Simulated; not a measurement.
# CH₄FNOSi: one molecule under many settings, part 2 of 2

Gaussian basis; the settings change from run to run. Earlier steps stand in the parts before.

**7. BLYP/cc-pVDZ**

This run has atoms shaken by 0.03 Å, high accuracy.

in.yaml

```yaml
crystal:
  periodic: [false, false, false]
  atoms:
    - {symbol: N, position_ang: [0.733881, 1.195891, -0.934332]}
    - {symbol: Si, position_ang: [0.276970, -0.274293, -0.285246]}
    - {symbol: F, position_ang: [1.425443, -1.328914, -0.688483]}
    - {symbol: C, position_ang: [-0.735007, -0.683049, 1.167571]}
    - {symbol: O, position_ang: [-1.212644, -0.781019, -0.299011]}
    - {symbol: H, position_ang: [0.127426, 1.949881, -0.988197]}
    - {symbol: H, position_ang: [1.633138, 1.343474, -1.380354]}
    - {symbol: H, position_ang: [-0.717781, -1.619688, 1.604619]}
    - {symbol: H, position_ang: [-1.225313, 0.082804, 1.731925]}
basis:
  gaussian: {orbitals: cc-pVDZ}
hamiltonian: {xc: {name: BLYP}}
accuracy: high
output: {forces: true}
```

Command:

```sh
> dft run in.yaml --threads 2 --pin off --events-out ev --progress --plain --max-ram 4352MiB
```

Output:

```text
Functional definition: BLYP
  name "BLYP"
  cite "Becke, Phys. Rev. A 38, 3098 (1988) doi:10.1103/PhysRevA.38.3098"
  cite "Lee, Yang & Parr, Phys. Rev. B 37, 785 (1988) doi:10.1103/PhysRevB.37.785"
  parameter beta = 0.0042
  parameter a = 0.04918
  parameter b = 0.132
  parameter c = 0.2533
  parameter d = 0.349
  exchange = b88_x(beta = beta)
  correlation = lyp_c(a = a, b = b, c = c, d = d)
2167 factors; integrals over basis functions are off by at most 3.5e-9 eV
mean field evaluation 1: about -15218.2075 eV, gradient 8.7e1 eV
mean field evaluation 2: about -15187.7780 eV, gradient 1.4e2 eV
mean field evaluation 4: about -15232.8276 eV, gradient 1.3e1 eV
mean field evaluation 8: about -15233.1191 eV, gradient 3.1e-1 eV
mean field evaluation 16: about -15233.1193 eV, gradient 6.7e-6 eV
mean field -15233.11931651 eV, -559.8068095027 hartree, gradient 7.9e-8 eV, S^2 0.000000; 0 other end points of the search recorded, 0 dependent functions left out
the calculation of the forces begins
reference -15233.11936937 eV, -559.8068114451 hartree; 24, 24 occupied and 70, 70 virtual orbitals, 2167 factors
Total energy: -15233.11936937 eV, -559.8068114451 hartree
Atom 0 at     0.733881     1.195891    -0.934332 Å, force     1.648832    -0.886515    -0.311199 eV/Å
Atom 1 at     0.276970    -0.274293    -0.285246 Å, force     2.664887     0.690572     1.099871 eV/Å
Atom 2 at     1.425443    -1.328914    -0.688483 Å, force     1.176841    -0.919200    -0.502410 eV/Å
Atom 3 at    -0.735007    -0.683049     1.167571 Å, force     1.055898     1.723546    -1.144871 eV/Å
Atom 4 at    -1.212644    -0.781019    -0.299011 Å, force    -4.351364    -1.081793    -0.665024 eV/Å
Atom 5 at     0.127426     1.949881    -0.988197 Å, force    -1.581194     2.101012    -0.187940 eV/Å
Atom 6 at     1.633138     1.343474    -1.380354 Å, force     0.213965     0.060302    -0.092887 eV/Å
Atom 7 at    -0.717781    -1.619688     1.604619 Å, force     0.017164    -2.461128     1.246921 eV/Å
Atom 8 at    -1.225313     0.082804     1.731925 Å, force    -0.845031     0.773204     0.557539 eV/Å
Dipole moment:     0.187513     0.563663     0.022637 e Å
```

It took 2.9 s on 2 threads of Intel Xeon 6975P-C, shared host; peak memory 0.27 GiB.

Largest force 4.533 eV/Å, dipole 2.86 D.

**8. PBEsol/def2-TZVP**

Set apart from the defaults: a grid of angular degree 47, D3(BJ) dispersion, the search for lower states set to light.

in.yaml

```yaml
crystal:
  periodic: [false, false, false]
  atoms:
    - {symbol: N, position_ang: [0.705098, 1.175196, -0.959422]}
    - {symbol: Si, position_ang: [0.282140, -0.293784, -0.272977]}
    - {symbol: F, position_ang: [1.407582, -1.318453, -0.715455]}
    - {symbol: C, position_ang: [-0.738622, -0.656616, 1.149139]}
    - {symbol: O, position_ang: [-1.275087, -0.758118, -0.276496]}
    - {symbol: H, position_ang: [0.094675, 1.972809, -0.965739]}
    - {symbol: H, position_ang: [1.617322, 1.356215, -1.338995]}
    - {symbol: H, position_ang: [-0.733980, -1.625681, 1.643892]}
    - {symbol: H, position_ang: [-1.270527, 0.102230, 1.718953]}
basis:
  gaussian: {orbitals: def2-TZVP, final_grid: {core_spheres: 20, valence_spheres: 16, degree: 47}}
hamiltonian: {xc: {name: PBEsol}, dispersion: d3bj}
scf: {lower_state_search: light}
```

The command is unchanged.

Output:

```text
Functional definition: PBEsol
  name "PBEsol"
  cite "Perdew et al., Phys. Rev. Lett. 100, 136406 (2008) doi:10.1103/PhysRevLett.100.136406"
  cite "Perdew, Burke & Ernzerhof, Phys. Rev. Lett. 77, 3865 (1996) doi:10.1103/PhysRevLett.77.3865"
  parent pbesol
  exchange = pbesol_x
  correlation = pbesol_c
1070 factors; their error is unknown
mean field evaluation 1: about -15172.5341 eV, gradient 9.2e1 eV
mean field evaluation 2: about -15136.4395 eV, gradient 1.6e2 eV
mean field evaluation 4: about -15187.7620 eV, gradient 1.6e1 eV
mean field evaluation 8: about -15188.2037 eV, gradient 9.2e-2 eV
mean field evaluation 16: about -15188.1800 eV, gradient 1.5e-4 eV
mean field -15188.17998245 eV, -558.1553194368 hartree, gradient 2.1e-5 eV, S^2 0.000000; 0 other end points of the search recorded, 0 dependent functions left out
reference -15188.18001966 eV, -558.1553208043 hartree; 24, 24 occupied and 161, 161 virtual orbitals, 1070 factors
Total energy: -15188.24134645 eV, -558.1575745224 hartree
```

It took 1.7 s on 2 threads of Intel Xeon 6975P-C, shared host.

**9. r2SCAN0/aug-pcseg-2**

This run has charge +1, multiplicity 2, restricted open-shell orbitals, atoms shaken by 0.08 Å.

in.yaml

```yaml
crystal:
  periodic: [false, false, false]
  atoms:
    - {symbol: N, position_ang: [0.704469, 1.190607, -1.008489]}
    - {symbol: Si, position_ang: [0.386136, -0.273042, -0.339451]}
    - {symbol: F, position_ang: [1.479121, -1.358072, -0.837756]}
    - {symbol: C, position_ang: [-0.834550, -0.658428, 1.251468]}
    - {symbol: O, position_ang: [-1.435432, -0.598996, -0.197032]}
    - {symbol: H, position_ang: [0.017665, 1.904595, -0.947919]}
    - {symbol: H, position_ang: [1.691062, 1.306393, -1.363203]}
    - {symbol: H, position_ang: [-0.722469, -1.645456, 1.480689]}
    - {symbol: H, position_ang: [-1.309737, 0.139368, 1.775314]}
basis:
  gaussian: {orbitals: aug-pcseg-2}
total_charge: 1
magnetization: {spin_polarized: false, initial_magnetization: 1}
hamiltonian: {xc: {name: r2SCAN0}}
output: {forces: true}
```

The command is unchanged.

Output:

```text
Functional definition: r2SCAN0
  name "r2SCAN0"
  cite "Bursch, Neugebauer, Ehlert & Grimme, J. Chem. Phys. 156, 134105 (2022) doi:10.1063/5.0086040"
  cite "Furness, Kaplan, Ning, Perdew & Sun, J. Phys. Chem. Lett. 11, 8208 (2020) doi:10.1021/acs.jpclett.0c02405"
  cite "Furness, Kaplan, Ning, Perdew & Sun, J. Phys. Chem. Lett. 11, 9248 (2020) doi:10.1021/acs.jpclett.0c03077"
  parent r2scan
  parameter a = 0.25
  parameter k0 = 0.174
  parameter k1 = 0.065
  parameter a1 = 4.9479
  exchange = (1 - a)*r2scan_x(k0 = k0, k1 = k1, a1 = a1) + a*exact_x
  correlation = r2scan_c
1366 factors; their error is unknown
mean field evaluation 1: about -15208.6616 eV, gradient 9.4e1 eV
mean field evaluation 2: about -15185.8184 eV, gradient 1.4e2 eV
mean field evaluation 4: about -15223.4445 eV, gradient 1.3e1 eV
mean field evaluation 8: about -15223.7713 eV, gradient 2.9e-1 eV
mean field evaluation 16: about -15223.8179 eV, gradient 3.6e-3 eV
mean field evaluation 32: about -15223.6863 eV, gradient 3.0e0 eV
mean field -15223.81788695 eV, -559.4649882709 hartree, gradient 5.1e-5 eV, S^2 0.750000; 4 other end points of the search recorded, 0 dependent functions left out
the calculation of the forces begins
reference -15223.81790737 eV, -559.4649890216 hartree; 24, 23 occupied and 302, 303 virtual orbitals, 1366 factors
Total energy: -15223.81790737 eV, -559.4649890216 hartree
Atom 0 at     0.704469     1.190607    -1.008489 Å, force     1.937163    -1.585357     0.227383 eV/Å
Atom 1 at     0.386136    -0.273042    -0.339451 Å, force    -1.776349    -1.941485    -1.422025 eV/Å
Atom 2 at     1.479121    -1.358072    -0.837756 Å, force    -2.143209     1.639237     1.390660 eV/Å
Atom 3 at    -0.834550    -0.658428     1.251468 Å, force    -2.302336     2.248097    -5.541298 eV/Å
Atom 4 at    -1.435432    -0.598996    -0.197032 Å, force     5.207255     0.298975     2.849010 eV/Å
Atom 5 at     0.017665     1.904595    -0.947919 Å, force     0.160934     0.988715    -0.266927 eV/Å
Atom 6 at     1.691062     1.306393    -1.363203 Å, force    -2.006472     0.617132     0.394575 eV/Å
Atom 7 at    -0.722469    -1.645456     1.480689 Å, force     0.582949    -2.398481     1.402926 eV/Å
Atom 8 at    -1.309737     0.139368     1.775314 Å, force     0.340065     0.133166     0.965696 eV/Å
Dipole moment:     0.022853     0.533182     0.524721 e Å
```

It took 27 s on 2 threads of Intel Xeon 6975P-C, shared host; peak memory 1.5 GiB.

Largest force 6.408 eV/Å.

**10. B2GP-PLYP/aug-cc-pVDZ**

Options: atoms shaken by 0.15 Å, density fitting with def2-universal-jkfit.

in.yaml

```yaml
crystal:
  periodic: [false, false, false]
  atoms:
    - {symbol: N, position_ang: [0.527993, 1.054809, -0.962688]}
    - {symbol: Si, position_ang: [0.212018, -0.335592, -0.029482]}
    - {symbol: F, position_ang: [1.310980, -1.304117, -0.586936]}
    - {symbol: C, position_ang: [-0.720671, -0.628517, 1.491312]}
    - {symbol: O, position_ang: [-1.341824, -0.736738, -0.256306]}
    - {symbol: H, position_ang: [0.160482, 1.925834, -0.917490]}
    - {symbol: H, position_ang: [1.599610, 1.140500, -1.304231]}
    - {symbol: H, position_ang: [-0.777998, -1.826070, 1.569528]}
    - {symbol: H, position_ang: [-1.386825, 0.179081, 1.667963]}
basis:
  gaussian: {orbitals: aug-cc-pVDZ, fitting: {mean_field: def2-universal-jkfit}}
hamiltonian: {xc: {name: B2GP-PLYP}}
output: {forces: true}
```

Launched as before.

Output:

```text
Functional definition: B2GP-PLYP
  name "B2GP-PLYP"
  cite "Karton, Tarnopolsky, Lamère, Schatz & Martin, J. Phys. Chem. A 112, 12868 (2008) doi:10.1021/jp801805p"
  cite "Becke, Phys. Rev. A 38, 3098 (1988) doi:10.1103/PhysRevA.38.3098"
  cite "Lee, Yang & Parr, Phys. Rev. B 37, 785 (1988) doi:10.1103/PhysRevB.37.785"
  parameter a = 0.65
  parameter c = 0.36
  exchange = (1 - a)*b88_x + a*exact_x
  correlation = (1 - c)*lyp_c + c*(mp2_os + mp2_ss)
506 factors; integrals over basis functions are off by at most 3.0e-1 eV
mean field evaluation 1: about -15205.1523 eV, gradient 6.4e1 eV
mean field evaluation 2: about -15205.1540 eV, gradient 6.4e1 eV
mean field evaluation 4: about -15212.5574 eV, gradient 1.4e1 eV
mean field evaluation 8: about -15212.9896 eV, gradient 8.3e-2 eV
mean field evaluation 16: about -15212.9897 eV, gradient 1.1e-4 eV
mean field -15212.98965494 eV, -559.0670580843 hartree, gradient 4.4e-6 eV, S^2 0.000000; 0 other end points of the search recorded, 0 dependent functions left out
9 core orbitals not correlated: weight in the atoms' cores, before any rotation towards them, 1.000 or more for the frozen orbitals, at most 0.000 for the correlated occupied ones
reference -15212.98980277 eV, -559.0670635171 hartree; 15, 15 occupied and 131, 131 virtual orbitals, 506 factors
second order -26.61808724 eV of doubles, -0.00000000 eV of singles
the calculation of the forces begins
Total energy: -15222.57231418 eV, -559.4192143160 hartree
Atom 0 at     0.527993     1.054809    -0.962688 Å, force     5.896674    -2.305690    -1.295068 eV/Å
Atom 1 at     0.212018    -0.335592    -0.029482 Å, force    -0.929911     2.119721    -1.288709 eV/Å
Atom 2 at     1.310980    -1.304117    -0.586936 Å, force     1.891094    -1.754002    -0.157981 eV/Å
Atom 3 at    -0.720671    -0.628517     1.491312 Å, force     0.288647    -3.774035    -3.055845 eV/Å
Atom 4 at    -1.341824    -0.736738    -0.256306 Å, force    -0.727317    -0.524828     1.274735 eV/Å
Atom 5 at     0.160482     1.925834    -0.917490 Å, force    -1.701699     3.195797     0.403093 eV/Å
Atom 6 at     1.599610     1.140500    -1.304231 Å, force    -3.422049    -0.234327     1.102826 eV/Å
Atom 7 at    -0.777998    -1.826070     1.569528 Å, force    -0.421732     3.127696     1.298276 eV/Å
Atom 8 at    -1.386825     0.179081     1.667963 Å, force    -0.873706     0.149669     1.718672 eV/Å
Dipole moment:     0.319927     0.429955     0.419087 e Å
```

Run time: 5.5 s. Hardware: 2 threads of Intel Xeon 6975P-C, shared host; peak memory 0.3 GiB.

Largest force 6.463 eV/Å, dipole 3.27 D.

**11. All runs side by side**

| level | charge | multiplicity | geometry | functions | energy (eV) | time |
| --- | --- | --- | --- | --- | --- | --- |
| B3LYP5/ANO-RCC-VTZP | 0 | 1 | relaxed | 210 | -15257.180 | 3.9 s |
| wB97X/def2-TZVP | 0 | 3 | scaled | 185 | -15225.408 | 23 s |
| B97/aug-pcseg-2 | 0 | 1 | shaken | 326 | -15235.938 | 6.5 s |
| wPBEh/6-31G* | 0 | 1 | relaxed | 87 | -15224.969 | 1.5 s |
| SPW92/STO-3G | -1 | 2 | scaled | 33 | -14938.854 | 0.5 s |
| BLYP/cc-pVDZ | 0 | 1 | shaken | 94 | -15233.119 | 2.9 s |
| PBEsol/def2-TZVP | 0 | 1 | relaxed | 185 | -15188.241 | 1.7 s |
| r2SCAN0/aug-pcseg-2 | 1 | 2 | shaken | 326 | -15223.818 | 27 s |
| B2GP-PLYP/aug-cc-pVDZ | 0 | 1 | shaken | 155 | -15222.572 | 5.5 s |

**12. Outcome**

What follows sums up all 2 parts.

| quantity | value |
| --- | --- |
| runs | 9 |
| quickest | SPW92/STO-3G, 0.5 s |
| slowest | r2SCAN0/aug-pcseg-2, 27 s |
| spread of total energies, same state and geometry | 68.9 eV |

What this shows: r2SCAN0/aug-pcseg-2 took 54 times as long as SPW92/STO-3G. The jobs differ in tasks and options as well as level. Total energies at one charge and spin differ by 69 eV between levels, so only differences within one level mean anything. Some of these runs are scalar-relativistic and others not, which shifts the totals of all-electron atoms past neon by eV; core potentials, where a basis has them, take the core out of the total altogether.
